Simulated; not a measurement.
**Al3GaN4: how settings move the results**

Aim, for Al3GaN4: see how the mixing preconditioner moves the results, then test the SCF method.

Computed with an electronic-structure code (DFT PBE, scalar-relativistic, plane waves, PAW, unless a step's input says otherwise).

1 further run of the same task is left out (set aside as unsound or not needed). Runs told in other sessions of the task aren't counted.

**1. Starting point**

The structure is cubic, space group P-43m (No. 215). The conventional cell has a = 4.401 Å, b = 4.401 Å, c = 4.401 Å, α = 90.00°, β = 90.00°, γ = 90.00°. Around Al (site symmetry -42m) lie 4 N at 1.89 Å. Ga (site symmetry -43m) is surrounded by 4 N at 1.95 Å. N (site symmetry 3m) has 3 Al at 1.89 Å and 1 Ga at 1.95 Å in its first shell of neighbours.

As a file:

```cif
data_structure
_symmetry_space_group_name_H-M 'P-43m'
_symmetry_Int_Tables_number 215
_cell_length_a 4.4014
_cell_length_b 4.4014
_cell_length_c 4.4014
_cell_angle_alpha 90.000
_cell_angle_beta 90.000
_cell_angle_gamma 90.000
_cell_volume 85.27
loop_
_atom_site_label
_atom_site_type_symbol
_atom_site_symmetry_multiplicity
_atom_site_Wyckoff_symbol
_atom_site_fract_x
_atom_site_fract_y
_atom_site_fract_z
_atom_site_occupancy
Al1 Al 3 c 0.50000 0.50000 0.00000 1
Ga1 Ga 1 a 0.00000 0.00000 0.00000 1
N1 N 4 e 0.74416 0.74416 0.25584 1
```

The structure comes from the Materials Project (structure only); it is used as listed.

**2. The base run, which the others are set against**

input.yaml reads:

```yaml
crystal:
  lattice:
    - [4.40143853, 0.0, 0.0]
    - [0.0, 4.40143853, 0.0]
    - [0.0, 0.0, 4.40143853]
  atoms:
    - { symbol: Al, position: [0.5, 0.5, 0.0] }
    - { symbol: Al, position: [0.5, 0.0, 0.5] }
    - { symbol: Al, position: [0.0, 0.5, 0.5] }
    - { symbol: Ga, position: [0.0, 0.0, 0.0] }
    - { symbol: "N", position: [0.74416343, 0.74416343, 0.25583657] }
    - { symbol: "N", position: [0.74416343, 0.25583657, 0.74416343] }
    - { symbol: "N", position: [0.25583657, 0.74416343, 0.74416343] }
    - { symbol: "N", position: [0.25583657, 0.25583657, 0.25583657] }
basis:
  ecutwfc: 420
kpoints:
  mp_grid: { grid: [6, 6, 6] }
hamiltonian:
  xc: pbe
scf:
  occupations: { method: gaussian, width: 0.02 }
output:
  forces: true
  stress: true
  eigenvalues: true
  populations: true
  write_density: true
  write_potential: true
  elf: true
  volumetric_format: npy
```

It was run beforehand and gave: -867.5623 eV/atom at zero smearing, pressure 4.99 GPa, largest force 0.022 eV/Å, gap on the mesh 3.46 eV, in 6 SCF cycles and 6 s.

**3. Mixing preconditioner set to none**

Changes to input.yaml since step 2:

```diff
@@ -22,2 +22,6 @@
   occupations: { method: gaussian, width: 0.02 }
+  mixing: { preconditioner: none }
+  max_iter: 120
+  lower_state_search: "off"
+  initial_density: { chi_scale: 0, normalization: atom }
 output:
@@ -26,6 +30 @@
   eigenvalues: true
-  populations: true
-  write_density: true
-  write_potential: true
-  elf: true
-  volumetric_format: npy
```

Started as:

```bash
$ dft run input.yaml --threads 2 --pin off --max-ram 5120MiB --backend cpu --events-out ev --progress --plain --runs-dir out
```

Log (excerpt; [...] marks lines left out):

```text
Warning: RAYON_NUM_THREADS=2 ignored (pool sized by the plan → 2); use --threads N
[...]
Pseudopotentials: kind: paw
Pseudopotential: Al, paw, valence charge 3, recommended cutoff 420 eV (normal), Al.paw
Pseudopotential: Ga, paw, valence charge 13, recommended cutoff 420 eV (normal), Ga.paw
Pseudopotential: N, paw, valence charge 5, recommended cutoff 420 eV (normal), N.paw
Functional definition: PBE
[...]
Crystal: 8 atoms, lattice volume = 85.268 Å³
Basis set: ecut = 420 eV, 1743 PW (Γ), exchange–correlation on 60×60×60 points (8 copies of the dense FFT grid, shifted against one another)
Bands: 29, of which v1, the nominal top of the filled ones, is band 21 counted from 1 (20 counted from 0)
Symmetry: 24 space group operations
Space group: P-43m (ITA 215), of the structure as read, at distance tolerance 4.4e-5 Å
k-points: 20 of 216 (time reversal used)
[...]
SCF iter   1: F=—  HF=-6949.721025 eV  |F-HF|=—  |Δ(HF+E_count)|=         —  Δρ=1.74e-1  dr2=3.11e1  ethr=3.10e-3  ⟨swp⟩=7.2  Hψ=2719  notcnv=0
[...]
SCF iter   8: F=-6940.498362 eV  HF=-6940.498362 eV  |F-HF|=1.27e-7  |Δ(HF+E_count)|=   1.11e-7  Δρ=1.70e-5  dr2=8.23e-8  ethr=2.38e-10  ⟨swp⟩=11.2  Hψ=3270  notcnv=0
[...]
SCF converged after 8 iterations
Free energy (F): -6940.498362 eV
[...]
E sigma→0 (E₀):  -6940.498362 eV
Fermi energy:    9.388858 eV
[...]
--- Forces (eV/Å), atoms counted from 1 ---
  atom   1  Al    -0.00000000     0.00000000     0.00000000
  atom   2  Al    -0.00000000     0.00000000    -0.00000000
  atom   3  Al    -0.00000000     0.00000000     0.00000000
  atom   4  Ga    -0.00000000     0.00000000     0.00000000
  atom   5  N     -0.01259161    -0.01259161     0.01259161
  atom   6  N     -0.01259161     0.01259161    -0.01259161
  atom   7  N      0.01259161    -0.01259161    -0.01259161
  atom   8  N      0.01259161     0.01259161     0.01259161
[...]
--- Stress (GPa, compression-positive) ---
        4.991269       0.000000       0.000000
       -0.000000       4.991269      -0.000000
       -0.000000      -0.000000       4.991269
  P = ⅓ Tr σ = 4.9913 GPa (49.913 kbar)
--- Band table (eV; the first three rows and the last of 20) ---
  k-point 0: bands = ["-7.5228", "-5.8057", "-5.8057", "-5.8057", "-5.0334", "-5.0334", "-4.0684", "-4.0684", "-4.0684", "1.9427", "2.8141", "2.8141", "5.6830", "5.6830", "5.6830", "5.6914", "5.6914", "5.6914", "7.6603", "7.6603", "7.6603", "11.1175", "11.1175", "11.1175", "11.1677", [...]
[...]
```

It took 5.5 s on 2 threads of Intel Xeon at 2.50GHz (Skylake/Cascade Lake), shared host; peak memory 0.34 GiB.

Result: -867.5623 eV/atom at zero smearing, pressure 4.99 GPa, largest force 0.022 eV/Å and a gap of 3.46 eV on the mesh.

**4. Mixing preconditioner: kerker-dos**

Changes to input.yaml since step 3:

```diff
@@ -22,3 +22,3 @@
   occupations: { method: gaussian, width: 0.02 }
-  mixing: { preconditioner: none }
+  mixing: { preconditioner: kerker_dos }
   max_iter: 120
```

Started as:

```bash
$ dft run input.yaml --threads 2 --pin off --max-ram 5120MiB --backend cpu --events-out ev --progress --plain --runs-dir out
```

Log (excerpt; [...] marks lines left out):

```text
Warning: RAYON_NUM_THREADS=2 ignored (pool sized by the plan → 2); use --threads N
[...]
[... 5 set-up lines as earlier in the session ...]
[...]
Crystal: 8 atoms, lattice volume = 85.268 Å³
Basis set: ecut = 420 eV, 1743 PW (Γ), exchange–correlation on 60×60×60 points (8 copies of the dense FFT grid, shifted against one another)
Bands: 29, of which v1, the nominal top of the filled ones, is band 21 counted from 1 (20 counted from 0)
[... 2 set-up lines as earlier in the session ...]
k-points: 20 of 216 (time reversal used)
[...]
SCF converged after 8 iterations
Free energy (F): -6940.498362 eV
[...]
E sigma→0 (E₀):  -6940.498362 eV
Fermi energy:    9.388858 eV
[...]
--- Forces (eV/Å), atoms counted from 1 ---
  atom   1  Al    -0.00000000     0.00000000    -0.00000000
  atom   2  Al    -0.00000000     0.00000000     0.00000000
  atom   3  Al    -0.00000000     0.00000000     0.00000000
  atom   4  Ga    -0.00000000    -0.00000000     0.00000000
  atom   5  N     -0.01259156    -0.01259156     0.01259156
  atom   6  N     -0.01259156     0.01259156    -0.01259156
  atom   7  N      0.01259156    -0.01259156    -0.01259156
  atom   8  N      0.01259156     0.01259156     0.01259156
[...]
--- Stress (GPa, compression-positive) ---
        4.991270       0.000000       0.000000
        0.000000       4.991270      -0.000000
       -0.000000      -0.000000       4.991270
  P = ⅓ Tr σ = 4.9913 GPa (49.913 kbar)
--- Band table (eV; the first three rows and the last of 20) ---
[... band rows left out ...]
[...]
```

Run time: 5.4 s. Hardware: 2 threads of Intel Xeon at 2.50GHz (Skylake/Cascade Lake), shared host; peak memory 0.34 GiB.

This run gives -867.5623 eV/atom at zero smearing, pressure 4.99 GPa, largest force 0.022 eV/Å and a gap of 3.46 eV on the mesh.

**5. Mixing preconditioner set to ldos**

Changes to input.yaml since step 4:

```diff
@@ -22,3 +22,3 @@
   occupations: { method: gaussian, width: 0.02 }
-  mixing: { preconditioner: kerker_dos }
+  mixing: { preconditioner: ldos }
   max_iter: 120
```

Started as:

```bash
$ dft run input.yaml --threads 2 --pin off --max-ram 5120MiB --backend cpu --events-out ev --progress --plain --runs-dir out
```

Log (excerpt; [...] marks lines left out):

```text
Warning: RAYON_NUM_THREADS=2 ignored (pool sized by the plan → 2); use --threads N
[...]
[... 5 set-up lines as earlier in the session ...]
[...]
Crystal: 8 atoms, lattice volume = 85.268 Å³
Basis set: ecut = 420 eV, 1743 PW (Γ), exchange–correlation on 60×60×60 points (8 copies of the dense FFT grid, shifted against one another)
Bands: 29, of which v1, the nominal top of the filled ones, is band 21 counted from 1 (20 counted from 0)
[... 2 set-up lines as earlier in the session ...]
k-points: 20 of 216 (time reversal used)
[...]
SCF converged after 9 iterations
Free energy (F): -6940.498362 eV
[...]
E sigma→0 (E₀):  -6940.498362 eV
Fermi energy:    9.388898 eV
[...]
--- Forces (eV/Å), atoms counted from 1 ---
  atom   1  Al    -0.00000000     0.00000000    -0.00000000
  atom   2  Al    -0.00000000     0.00000000     0.00000000
  atom   3  Al    -0.00000000     0.00000000     0.00000000
  atom   4  Ga    -0.00000000     0.00000000     0.00000000
  atom   5  N     -0.01267056    -0.01267056     0.01267056
  atom   6  N     -0.01267056     0.01267056    -0.01267056
  atom   7  N      0.01267056    -0.01267056    -0.01267056
  atom   8  N      0.01267056     0.01267056     0.01267056
[...]
--- Stress (GPa, compression-positive) ---
        4.991157      -0.000000       0.000000
       -0.000000       4.991157       0.000000
       -0.000000      -0.000000       4.991157
  P = ⅓ Tr σ = 4.9912 GPa (49.912 kbar)
--- Band table (eV; the first three rows and the last of 20) ---
[... band rows left out ...]
[...]
```

Wall time 5.5 s (2 threads of Intel Xeon at 2.50GHz (Skylake/Cascade Lake), shared host); peak memory 0.34 GiB.

Result: -867.5623 eV/atom at zero smearing, pressure 4.99 GPa, largest force 0.022 eV/Å and a gap of 3.46 eV on the mesh.

**6. Mixing preconditioner: resta**

Changes to input.yaml since step 5:

```diff
@@ -22,3 +22,3 @@
   occupations: { method: gaussian, width: 0.02 }
-  mixing: { preconditioner: ldos }
+  mixing: { preconditioner: resta, eps_inf: 10 }
   max_iter: 120
```

Started as:

```bash
$ dft run input.yaml --threads 2 --pin off --max-ram 5120MiB --backend cpu --events-out ev --progress --plain --runs-dir out
```

Log (excerpt; [...] marks lines left out):

```text
Warning: RAYON_NUM_THREADS=2 ignored (pool sized by the plan → 2); use --threads N
[...]
[... 5 set-up lines as earlier in the session ...]
[...]
Crystal: 8 atoms, lattice volume = 85.268 Å³
Basis set: ecut = 420 eV, 1743 PW (Γ), exchange–correlation on 60×60×60 points (8 copies of the dense FFT grid, shifted against one another)
Bands: 29, of which v1, the nominal top of the filled ones, is band 21 counted from 1 (20 counted from 0)
[... 2 set-up lines as earlier in the session ...]
k-points: 20 of 216 (time reversal used)
[...]
SCF converged after 9 iterations
Free energy (F): -6940.498362 eV
[...]
E sigma→0 (E₀):  -6940.498362 eV
Fermi energy:    9.388922 eV
[...]
--- Forces (eV/Å), atoms counted from 1 ---
  atom   1  Al    -0.00000000     0.00000000     0.00000000
  atom   2  Al    -0.00000000    -0.00000000     0.00000000
  atom   3  Al    -0.00000000     0.00000000     0.00000000
  atom   4  Ga    -0.00000000     0.00000000     0.00000000
  atom   5  N     -0.01264604    -0.01264604     0.01264604
  atom   6  N     -0.01264604     0.01264604    -0.01264604
  atom   7  N      0.01264604    -0.01264604    -0.01264604
  atom   8  N      0.01264604     0.01264604     0.01264604
[...]
--- Stress (GPa, compression-positive) ---
        4.990663       0.000000      -0.000000
        0.000000       4.990663      -0.000000
       -0.000000      -0.000000       4.990663
  P = ⅓ Tr σ = 4.9907 GPa (49.907 kbar)
--- Band table (eV; the first three rows and the last of 20) ---
[... band rows left out ...]
[...]
```

It took 5.2 s on 2 threads of Intel Xeon at 2.50GHz (Skylake/Cascade Lake), shared host; peak memory 0.34 GiB.

Read-out: -867.5623 eV/atom at zero smearing, pressure 4.99 GPa, largest force 0.022 eV/Å and a gap of 3.46 eV on the mesh.

**7. The sweep of the mixing preconditioner side by side**

Each run starts from the atoms' densities, without the program's better default start.

| mixing preconditioner | converged | SCF cycles | energy above the lowest (meV/atom) | CPU time |
| --- | --- | --- | --- | --- |
| none | yes | 8 | 0.00 | 10 s |
| kerker-dos | yes | 8 | 0.00 | 10 s |
| ldos | yes | 9 | 0.00 | 10 s |
| resta | yes | 9 | 0.00 | 9.8 s |

Times: CPU seconds on a shared machine, a rough guide.

Residual dr2 (eV) at cycles 1, 3, 5 and 9:

| mixing preconditioner | 1 | 3 | 5 | 9 |
| --- | --- | --- | --- | --- |
| none | 3.1e+01 | 2.9e-01 | 7.7e-04 | done |
| kerker-dos | 3.1e+01 | 2.9e-01 | 7.7e-04 | done |
| ldos | 3.1e+01 | 3.2e-01 | 6.4e-03 | 3.2e-08 |
| resta | 3.1e+01 | 4.6e-01 | 3.5e-03 | 9.2e-09 |

**8. SCF method: broyden**

Changes to input.yaml since step 6:

```diff
@@ -22,3 +22,3 @@
   occupations: { method: gaussian, width: 0.02 }
-  mixing: { preconditioner: resta, eps_inf: 10 }
+  mixing: { algorithm: broyden }
   max_iter: 120
```

Started as:

```bash
$ dft run input.yaml --threads 2 --pin off --max-ram 5120MiB --backend cpu --events-out ev --progress --plain --runs-dir out
```

Log (excerpt; [...] marks lines left out):

```text
Warning: RAYON_NUM_THREADS=2 ignored (pool sized by the plan → 2); use --threads N
[...]
[... 5 set-up lines as earlier in the session ...]
[...]
Crystal: 8 atoms, lattice volume = 85.268 Å³
Basis set: ecut = 420 eV, 1743 PW (Γ), exchange–correlation on 60×60×60 points (8 copies of the dense FFT grid, shifted against one another)
Bands: 29, of which v1, the nominal top of the filled ones, is band 21 counted from 1 (20 counted from 0)
[... 2 set-up lines as earlier in the session ...]
k-points: 20 of 216 (time reversal used)
[...]
Free energy (F): -6940.498362 eV
[...]
E sigma→0 (E₀):  -6940.498362 eV
Fermi energy:    9.388897 eV
[...]
--- Forces (eV/Å), atoms counted from 1 ---
  atom   1  Al    -0.00000000    -0.00000000     0.00000000
  atom   2  Al    -0.00000000     0.00000000     0.00000000
  atom   3  Al    -0.00000000    -0.00000000     0.00000000
  atom   4  Ga    -0.00000000     0.00000000     0.00000000
  atom   5  N     -0.01257753    -0.01257753     0.01257753
  atom   6  N     -0.01257753     0.01257753    -0.01257753
  atom   7  N      0.01257753    -0.01257753    -0.01257753
  atom   8  N      0.01257753     0.01257753     0.01257753
[...]
--- Stress (GPa, compression-positive) ---
        4.990747      -0.000000      -0.000000
        0.000000       4.990747      -0.000000
        0.000000      -0.000000       4.990747
  P = ⅓ Tr σ = 4.9907 GPa (49.907 kbar)
--- Band table (eV; the first three rows and the last of 20) ---
[... band rows left out ...]
[...]
```

It took 5.2 s on 2 threads of Intel Xeon at 2.50GHz (Skylake/Cascade Lake), shared host; peak memory 0.34 GiB.

Result: -867.5623 eV/atom at zero smearing, pressure 4.99 GPa, largest force 0.022 eV/Å and a gap of 3.46 eV on the mesh.

**9. SCF method set to msr1**

Changes to input.yaml since step 8:

```diff
@@ -22,3 +22,3 @@
   occupations: { method: gaussian, width: 0.02 }
-  mixing: { algorithm: broyden }
+  mixing: { algorithm: msr1 }
   max_iter: 120
```

Started as:

```bash
$ dft run input.yaml --threads 2 --pin off --max-ram 5120MiB --backend cpu --events-out ev --progress --plain --runs-dir out
```

Log (excerpt; [...] marks lines left out):

```text
Warning: RAYON_NUM_THREADS=2 ignored (pool sized by the plan → 2); use --threads N
[...]
[... 5 set-up lines as earlier in the session ...]
[...]
Crystal: 8 atoms, lattice volume = 85.268 Å³
Basis set: ecut = 420 eV, 1743 PW (Γ), exchange–correlation on 60×60×60 points (8 copies of the dense FFT grid, shifted against one another)
Bands: 29, of which v1, the nominal top of the filled ones, is band 21 counted from 1 (20 counted from 0)
[... 2 set-up lines as earlier in the session ...]
k-points: 20 of 216 (time reversal used)
[...]
SCF converged after 8 iterations
Free energy (F): -6940.498362 eV
[...]
E sigma→0 (E₀):  -6940.498362 eV
Fermi energy:    9.388897 eV
[...]
--- Forces (eV/Å), atoms counted from 1 ---
  atom   1  Al    -0.00000000     0.00000000     0.00000000
  atom   2  Al    -0.00000000     0.00000000     0.00000000
  atom   3  Al    -0.00000000     0.00000000    -0.00000000
  atom   4  Ga    -0.00000000     0.00000000     0.00000000
  atom   5  N     -0.01265193    -0.01265193     0.01265193
  atom   6  N     -0.01265193     0.01265193    -0.01265193
  atom   7  N      0.01265193    -0.01265193    -0.01265193
  atom   8  N      0.01265193     0.01265193     0.01265193
[...]
--- Stress (GPa, compression-positive) ---
        4.990567      -0.000000       0.000000
        0.000000       4.990567      -0.000000
        0.000000      -0.000000       4.990567
  P = ⅓ Tr σ = 4.9906 GPa (49.906 kbar)
--- Band table (eV; the first three rows and the last of 20) ---
[... band rows left out ...]
[...]
```

Wall time 5.9 s (2 threads of Intel Xeon at 2.50GHz (Skylake/Cascade Lake), shared host); peak memory 0.34 GiB.

This run gives -867.5623 eV/atom at zero smearing, pressure 4.99 GPa, largest force 0.022 eV/Å and a gap of 3.46 eV on the mesh.

[end of part 1 of 2]
